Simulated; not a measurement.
# NaEuC4: a trial structure relaxed, part 2 of 2

The task: take a trial cell of NaEuC4 to zero force and stress.

DFT PBE, scalar-relativistic, plane waves, PAW.

### 4 Final relaxation

The end of the coarse run is made exact in the group found at a tolerance of 0.06 Å and reduced to its primitive cell.

The input, input.yaml:

```yaml
crystal:
  lattice:
    - [0.0, 3.3413139087, 3.3413139087]
    - [3.3413139087, 0.0, 3.3413139087]
    - [3.3413139087, 3.3413139087, 0.0]
  atoms:
    - { symbol: Na, position: [0.0, 0.0, 0.0] }
    - { symbol: Eu, position: [0.25, 0.25, 0.25], spin: 7.07 }
    - { symbol: C, position: [0.5827731626, 0.5827731626, 0.5827731626] }
    - { symbol: C, position: [0.5827731626, 0.5827731626, 0.2516805122] }
    - { symbol: C, position: [0.2516805122, 0.5827731626, 0.5827731626] }
    - { symbol: C, position: [0.5827731626, 0.2516805122, 0.5827731626] }
basis:
  ecutwfc: 420
kpoints:
  mp_grid: { grid: [10, 10, 10] }
hamiltonian:
  xc: pbe
scf:
  occupations: { method: gaussian, width: 0.1 }
output:
  forces: true
  stress: true
  eigenvalues: true
  populations: true
magnetization:
  spin_polarized: true
relax:
  adjacent_minimum: "off"
  f_tol: 0.01
  max_steps: 80
  cell: { stress_tol: 0.05 }
```

Command:

```console
dft run input.yaml --threads 1 --pin off --max-ram 2560MiB --backend cpu --events-out ev --progress --plain --runs-dir out
```

What it wrote:

```text
Warning: where an SCF of this run starts from atoms to list the orders of its open shells, Eu (site 1, from 0) starts with 6.32 μB on its 4f shell and 0.68 μB on its 5d shell, in the place of the 7.07 μB that the deck gives it: its open shells can hold no more by Hund's first rule. To start from spheres of the given moment, type scf.initial_density.shell_occupations: []
Warning: RAYON_NUM_THREADS=1 ignored (pool sized by the plan → 1); use --threads N
Eu: projections on atomic orbitals take those of the free atom [Kr 4d10] 4f7 5s2 5p6 5d0 6s2, of charge +0.00 (hamiltonian.pseudopotentials.projection_atoms); the dataset's partial waves leave at most 1.0e-3 of an orbital's norm unspanned inside its sphere
Engine: dft, aarch64-unknown-linux-gnu
Pseudopotentials: kind: paw
Pseudopotential: Na, paw, valence charge 9, recommended cutoff 420 eV (normal), Na.paw
Pseudopotential: Eu, paw, valence charge 17, recommended cutoff 420 eV (normal), Eu.paw
Pseudopotential: C, paw, valence charge 4, recommended cutoff 420 eV (normal), C.paw
Functional definition: PBE
  parameter kappa = 0.804
  parameter beta = 0.06672455060314922
  exchange = pbe_x(kappa = kappa, mu = beta*pi^2/3)
  correlation = pbe_c(beta = beta)
Crystal: 6 atoms, lattice volume = 74.607 Å³
Basis set: ecut = 420 eV, 1459 PW (Γ), exchange–correlation on 64×64×64 points (8 copies of the dense FFT grid, shifted against one another)
Bands: 31, of which v1, the nominal top of the filled ones, is band 21 counted from 1 (20 counted from 0)
Symmetry: 24 space group operations
Space group: F-43m (ITA 216), of the structure as read, at distance tolerance 4.2e-5 Å
Magnetic group: BNS 216.74 (UNI 1576), of the structure as read, at distance tolerance 4.2e-5 Å
k-points: 47 of 1000 (time reversal used)
Non-local potential: Na, projectors of the file, l = 0: 3, l = 1: 2, l = 2: 1
Non-local potential: Eu, projectors of the file, l = 0: 3, l = 1: 2, l = 2: 2, l = 3: 3
Non-local potential: C, projectors of the file, l = 0: 2, l = 1: 2, l = 2: 1
PAW form: soft (Blöchl's): semilocal exchange-correlation on the pseudo side does not see the compensation charge
PAW one-centre angular grid: Na, 110 points (default); XC on 64 Gauss nodes
PAW one-centre angular grid: Eu, 590 points (default); XC on 64 Gauss nodes
PAW one-centre angular grid: C, 110 points (default); XC on 64 Gauss nodes
Initial density: superposition of atomic densities (chi_scale 0.1, normalization cell, long waves kept (reshape's long-wave potential 0.00 eV rms))
Starting moments: Σ|m| = 7.07 μB on 1 of 6 sites
Initial wavefunctions: pseudopotential atomic-orbital guess
Functional: x = pbe(κ = 0.804, μ = 0.2195149727645171), c = pbe(β = 0.06672455060314922)
SCF iter   1: F=—  HF=-11252.605459 eV  |F-HF|=—  |Δ(HF+E_count)|=         —  Δρ=5.07e-2 (↑5.07e-2 ↓4.38e-2)  dr2=1.12e1  dr2_m=1.40e-1  M=6.000 μB ∫|m|=6.340 μB  β_m=0.30  ethr=3.10e-3  ⟨swp⟩=6.0  Hψ=12433  notcnv=0
Mixer restart at iter 1: flushing history
preconditioner: auto → Kerker (q_TF=auto, 2.479 Å⁻¹)  [metal: Δε(μ)=0.001 eV  Ē_g=14.534 eV  σ=0.100 eV  W_gap=0.00  n_scr=14 (ndim 8)  ℏωp=26.5 eV  f_vac=0.000  D(μ)=10.19/eV (n_scr^D=168)]
spin=Collinear: Kerker preconditioning applied to the charge; magnetization (m = ρ↑ − ρ↓) channel mixes plain (no charge-response kernel on spin).
SCF iter   2: F=—  HF=-11251.338217 eV  |F-HF|=—  |Δ(HF+E_count)|=    1.27e0  Δρ=3.12e-2 (↑2.86e-2 ↓3.12e-2)  dr2=5.11e0  dr2_m=5.76e-2  M=6.000 μB ∫|m|=6.491 μB  β_m=0.52  ethr=3.10e-3  ⟨swp⟩=3.8  Hψ=6345  notcnv=0  defer=206
SCF iter   3: F=—  HF=-11250.088765 eV  |F-HF|=—  |Δ(HF+E_count)|=    1.25e0  Δρ=8.91e-3 (↑7.57e-3 ↓8.91e-3)  dr2=2.63e-1  dr2_m=1.24e-2  M=6.000 μB ∫|m|=6.766 μB  β_m=0.56  ethr=3.10e-3  ⟨swp⟩=3.4  Hψ=5825  notcnv=0  defer=209
SCF iter   4: F=—  HF=-11250.121770 eV  |F-HF|=—  |Δ(HF+E_count)|=   3.30e-2  Δρ=1.15e-2 (↑1.15e-2 ↓4.16e-3)  dr2=8.52e-2  dr2_m=2.31e-2  M=6.000 μB ∫|m|=6.943 μB  β_m=0.78  ethr=6.26e-4  ⟨swp⟩=3.1  Hψ=5491  notcnv=0  defer=296
SCF iter   5: F=—  HF=-11250.335240 eV  |F-HF|=—  |Δ(HF+E_count)|=         —  Δρ=6.27e-3 (↑6.27e-3 ↓1.72e-3)  dr2=3.42e-2  dr2_m=6.55e-3  M=6.000 μB ∫|m|=7.115 μB  β_m=0.78  ethr=2.03e-4  ⟨swp⟩=2.6  Hψ=5596  notcnv=0  defer=296
Mixer restart at iter 5: flushing history
SCF iter   6: F=—  HF=-11250.371956 eV  |F-HF|=—  |Δ(HF+E_count)|=   3.67e-2  Δρ=1.74e-3 (↑1.74e-3 ↓1.05e-3)  dr2=7.10e-3  dr2_m=4.00e-4  M=6.000 μB ∫|m|=7.146 μB  β_m=0.84  ethr=8.15e-5  ⟨swp⟩=2.2  Hψ=5883  notcnv=0  defer=295
SCF iter   7: F=—  HF=-11250.377965 eV  |F-HF|=—  |Δ(HF+E_count)|=   6.01e-3  Δρ=3.60e-3 (↑3.60e-3 ↓6.33e-4)  dr2=1.48e-2  dr2_m=1.96e-3  M=6.000 μB ∫|m|=7.195 μB  β_m=0.89  ethr=1.69e-5  ⟨swp⟩=2.0  Hψ=3808  notcnv=0  defer=295
SCF iter   8: F=—  HF=-11250.383122 eV  |F-HF|=—  |Δ(HF+E_count)|=   5.16e-3  Δρ=5.03e-4 (↑5.03e-4 ↓4.79e-4)  dr2=1.01e-3  dr2_m=1.51e-5  M=6.000 μB ∫|m|=7.230 μB  β_m=0.94  ethr=1.69e-5  ⟨swp⟩=2.2  Hψ=5471  notcnv=0  defer=295
SCF iter   9: F=—  HF=-11250.383050 eV  |F-HF|=—  |Δ(HF+E_count)|=   7.21e-5  Δρ=3.87e-4 (↑3.87e-4 ↓2.56e-4)  dr2=2.00e-4  dr2_m=1.42e-5  M=6.000 μB ∫|m|=7.222 μB  β_m=0.95  ethr=2.41e-6  ⟨swp⟩=2.0  Hψ=5442  notcnv=0  defer=295
SCF iter  10: F=—  HF=-11250.383227 eV  |F-HF|=—  |Δ(HF+E_count)|=   1.77e-4  Δρ=1.75e-4 (↑1.75e-4 ↓9.07e-5)  dr2=7.86e-5  dr2_m=2.90e-6  M=6.000 μB ∫|m|=7.215 μB  β_m=0.97  ethr=4.75e-7  ⟨swp⟩=2.0  Hψ=4856  notcnv=0  defer=295
SCF iter  11: F=—  HF=-11250.385758 eV  |F-HF|=—  |Δ(HF+E_count)|=   2.53e-3  Δρ=6.31e-5 (↑6.31e-5 ↓3.66e-5)  dr2=7.83e-6  dr2_m=4.86e-7  M=6.000 μB ∫|m|=7.214 μB  β_m=0.99  ethr=1.87e-7  ⟨swp⟩=2.1  Hψ=4803  notcnv=0  defer=295
SCF iter  12: F=—  HF=-11250.385757 eV  |F-HF|=—  |Δ(HF+E_count)|=   1.49e-6  Δρ=1.24e-5 (↑1.24e-5 ↓9.56e-6)  dr2=6.43e-7  dr2_m=1.35e-8  M=6.000 μB ∫|m|=7.214 μB  β_m=0.99  ethr=1.86e-8  ⟨swp⟩=2.6  Hψ=4634  notcnv=0  defer=295
SCF iter  13: F=—  HF=-11250.385757 eV  |F-HF|=—  |Δ(HF+E_count)|=   1.57e-7  Δρ=6.19e-6 (↑6.19e-6 ↓2.64e-6)  dr2=5.92e-8  dr2_m=6.14e-9  M=6.000 μB ∫|m|=7.214 μB  β_m=1.00  ethr=1.53e-9  ⟨swp⟩=2.4  Hψ=4485  notcnv=0  defer=295
SCF iter  14: F=-11250.385757 eV  HF=-11250.385757 eV  |F-HF|=2.34e-8  |Δ(HF+E_count)|=   2.62e-8  Δρ=5.11e-6 (↑5.11e-6 ↓8.00e-7)  dr2=2.53e-8  dr2_m=4.37e-9  M=6.000 μB ∫|m|=7.214 μB  ethr=1.41e-10  ⟨swp⟩=10.4  Hψ=14664  notcnv=0
SCF 1 converged in 14 iterations: F = -11250.385757 eV  dr2 = 2.53e-8
relax step   1: F+E_penalty+E_count = -11250.38575667 eV  Δ(F+E_penalty+E_count) = +0.000e0 eV  max|allowed force component| = 4.240e-3 eV/Å  Δτ_max = 0.0000 Å  P = -0.176 GPa  Ω = 74.607 Å³  (14 SCF iters, dr2 threshold 1.00e-7 eV, accepted)
[... 15 lines left out ...]
relax step   2: F+E_penalty+E_count = -11250.38648291 eV  Δ(F+E_penalty+E_count) = -7.262e-4 eV  max|allowed force component| = 5.329e-3 eV/Å  Δτ_max = 0.0016 Å  P = +0.136 GPa  Ω = 74.246 Å³  energy of the carried Pulay correction = +6.852e-4 eV  (7 SCF iters, dr2 threshold 7.73e-8 eV, accepted)
[... 12 lines left out ...]
relax step   3: F+E_penalty+E_count = -11250.38625637 eV  Δ(F+E_penalty+E_count) = +2.265e-4 eV  max|allowed force component| = 6.910e-4 eV/Å  Δτ_max = 0.0007 Å  P = -0.004 GPa  Ω = 74.408 Å³  energy of the carried Pulay correction = +3.769e-4 eV  (7 SCF iters, dr2 threshold 4.60e-8 eV, accepted)
[... 12 lines left out ...]
relax step   4: F+E_penalty+E_count = -11250.38586769 eV  Δ(F+E_penalty+E_count) = +3.887e-4 eV  max|allowed force component| = 8.094e-4 eV/Å  Δτ_max = 0.0000 Å  P = -0.011 GPa  Ω = 74.408 Å³  stress off target by 1.06e-2 GPa  SCF on the basis re-selected at this cell (its energy is not comparable with the rows above)  (8 SCF iters)
basis re-selected at this cell: Δ(F+E_penalty+E_count) = +3.887e-4 eV, ΔP = -0.007 GPa vs the last step (what re-selecting the basis moved, of the pressure what is left beyond the Pulay correction that the steps carried, after the strain that the cell walked since its last selection, with what the two solves' SCF thresholds leave and, on support functions, any second-order correction that the steps lacked; it is no measure of the basis error at this ecutwfc). This SCF's stress stands 1.06e-2 GPa from its target on what of the cell is left free (relax.cell.stress_tol is 5.00e-2 GPa) and its largest allowed force component is 8.09e-4 eV/Å (relax.f_tol is 1.00e-2 eV/Å): within both
SCF converged after 8 iterations
Magnetization: 6.0000 μB (24.0000 up, 18.0000 down)
Absolute magnetization: 7.2103 μB (∫|ρ↑−ρ↓|, with the PAW one-centre terms)
Spin contamination: 0.4471 ħ² per cell (⟨S²⟩ above its minimum at these occupations)
Per-site moments (μB) at R_I (Å): [(0.02133577696835885, 1.1925722175917235), (6.420022107275037, 1.1243702559780537), (-0.08397277338603783, 0.645371113462903), (-0.08397277338603781, 0.6453711134629031), (-0.08397277338603787, 0.645371113462903), (-0.08397277338603776, 0.645371113462903)]
Free energy (F): -11250.385868 eV
Harris-Foulkes:  -11250.385868 eV  (|F-HF|=2.18e-11)
Internal energy: -11250.360066 eV  (E = F + TS)
E sigma→0 (E₀):  -11250.372967 eV
Entropy (-TS):   -0.025802 eV (-4.300 meV/atom)
Fermi energy:    9.250812 eV
--- Per-component energies (eV) ---
  E_band       = -169.798763
  E_kinetic    = 832.124688
  E_local      = -3462.390793  (includes V_loc(G=0)·N_el)
  E_nonlocal   = 678.580459
  E_hartree    = 1275.127880
  E_xc         = -413.331419
  E_vxc        = -497.389639  (∫ρ·V_xc dr)
  E_paw        = -7035.335988  (= ΣΔE_a)
  E_vpaw       = -270.979031  (= ΣTr[D̂ρ^β])
  E_aug_tail   = 0.000086  (compensation charges beyond the density's cutoff)
  E_ewald      = -3125.134979
  E_smearing   = -0.025802  (= −TS)
  E_closure    = 0.000000  (closes the sum)
  Σ components = -11250.385868   (vs F -11250.385868, Δ=0.00e0)
--- Forces (eV/Å), atoms counted from 1 ---
  atom   1  Na     0.00000000     0.00000000     0.00000000
  atom   2  Eu    -0.00000000    -0.00000000    -0.00000000
  atom   3  C     -0.00080940    -0.00080940    -0.00080940
  atom   4  C      0.00080940     0.00080940    -0.00080940
  atom   5  C     -0.00080940     0.00080940     0.00080940
  atom   6  C      0.00080940    -0.00080940     0.00080940
  max |Σ_I F_I| component: 8.14e-16 eV/Å
--- Stress (GPa, compression-positive) ---
       -0.010647       0.000000       0.000000
        0.000000      -0.010647      -0.000000
        0.000000      -0.000000      -0.010647
  P = ⅓ Tr σ = -0.0106 GPa (-0.106 kbar)
--- Band table (eV; the first three rows and the last of 94) ---
  k-point 0 ↑: bands = ["-43.0814", "-31.8464", "-15.0185", "-15.0185", "-15.0185", "-10.5621", "-10.5621", "-10.5621", "-10.0833", "0.8915", "0.8915", "0.8915", "3.6624", "7.0214", "7.0214", "8.0079", "8.0079", "8.0079", "8.6306", "8.7460", "8.7460", "8.7460", "8.9683", "8.9683", "8.9683", "13.9236", "13.9236", "13.9236", "15.3566", "15.7732", "15.7732"]
[... 3 lines left out ...]
--- Relaxed structure (3 steps of the walk, 3 accepted, 1 SCFs on fresh bases) ---
  F+E_penalty+E_count = -11250.38586769 eV   max|allowed force component| = 8.094e-4 eV/Å   (the final SCF, on the basis selected at the relaxed cell)
  cell:  # Å, volume = 74.4081 Å³
    - [1.7833802115134564e-34, 3.3383364405073963, 3.3383364405073963]
    - [3.3383364405073963, 1.254735363100539e-33, 3.3383364405073963]
    - [3.3383364405073963, 3.3383364405073963, 1.3566428037584509e-33]
  atoms:
    - { symbol: Na, position: [-3.650442542588972e-20, 2.5688299373775078e-20, 1.2168141808632043e-20] }
    - { symbol: Eu, position: [0.25, 0.25, 0.25] }
    - { symbol: C, position: [0.5828477040738601, 0.5828477040738601, 0.5828477040738601] }
    - { symbol: C, position: [0.5828477040738601, 0.5828477040738601, 0.25145688777841957] }
    - { symbol: C, position: [0.25145688777841957, 0.5828477040738601, 0.5828477040738602] }
    - { symbol: C, position: [0.5828477040738601, 0.25145688777841957, 0.5828477040738602] }
--- Löwdin populations: 6 sites ---
  site symbol       q [e]    m [muB]
     0     Na      8.2314     0.0104
     1     Eu     16.8065     6.6498
     2      C      4.1954    -0.1665
     3      C      4.1954    -0.1665
     4      C      4.1954    -0.1665
     5      C      4.1954    -0.1665
  spilling = 0.004294 (of n_electrons = 42.000000)
```

Wall time 1.7 min (1 thread of Arm Neoverse V2, shared host); peak memory 0.46 GiB.

The steps of the relaxation:

```csv
step,energy from step 1 (eV/cell),largest force component (eV/Å),pressure (GPa),volume (Å³)
1,0.0000,0.0042,-0.18,74.61
2,-0.0007,0.0053,0.14,74.25
3,-0.0005,0.0007,0.00,74.41
4,-0.0001,0.0008,-0.01,74.41
```

Step 1 is the start. Step 4 repeats the geometry before it on a plane-wave basis chosen anew for that cell, so its energy need not be comparable with the rows above.

Lengths and angles in the start's conventional setting:

|  | before | after | change |
| --- | --- | --- | --- |
| a (Å) | 6.683 | 6.677 | -0.1 % |
| b (Å) | 6.683 | 6.677 | -0.1 % |
| c (Å) | 6.683 | 6.677 | -0.1 % |
| volume (Å³/atom) | 12.43 | 12.40 | -0.3 % |
| shortest distance (Å) | 1.565 | 1.565 | 0.0 % |
| space group (0.01 Å) | F-43m | F-43m | same |

The run keeps the 24 symmetry operations of the start, so it could not have lowered the symmetry.

By site:

| atom | moment in the atom's sphere (μB) | Löwdin electrons |
| --- | --- | --- |
| Na1 | 0.02 | 8.23 |
| Eu2 | 6.42 | 16.81 |
| C3 | -0.08 | 4.20 |
| C4 | -0.08 | 4.20 |
| C5 | -0.08 | 4.20 |
| C6 | -0.08 | 4.20 |

The Löwdin counts miss 0.18 of the 42 electrons, which the atomic orbitals do not span, so they are no charges.

### 5 Results

The summary covers parts 1 to 2. Changes of volume or cell count from the first structure of part 1.

```
                              quantity                                                                      value
symmetry at the end (tolerance 0.05 Å)                                                space group F-43m (No. 216)
                     conventional cell  a = 6.677 Å, b = 6.677 Å, c = 6.677 Å, α = 90.00°, β = 90.00°, γ = 90.00°
                                volume                                                              12.40 Å³/atom
              energy over the elements                                                              +1.05 eV/atom
                       gap on the mesh                                                               none (metal)
                          total moment                                                               6.00 μB/cell
```

In words: The space group F-43m (No. 216) is kept, and the volume per atom shrinks by 19.2 % from the first guess. The formation energy is positive, so the separate elements lie lower. No finished test with a distortion of lower symmetry is shown, so the end may be a saddle point. The runs treat Eu without spin-orbit coupling. The open f shell has no Hubbard U here, which places its levels poorly. Other magnetic orders were not searched.
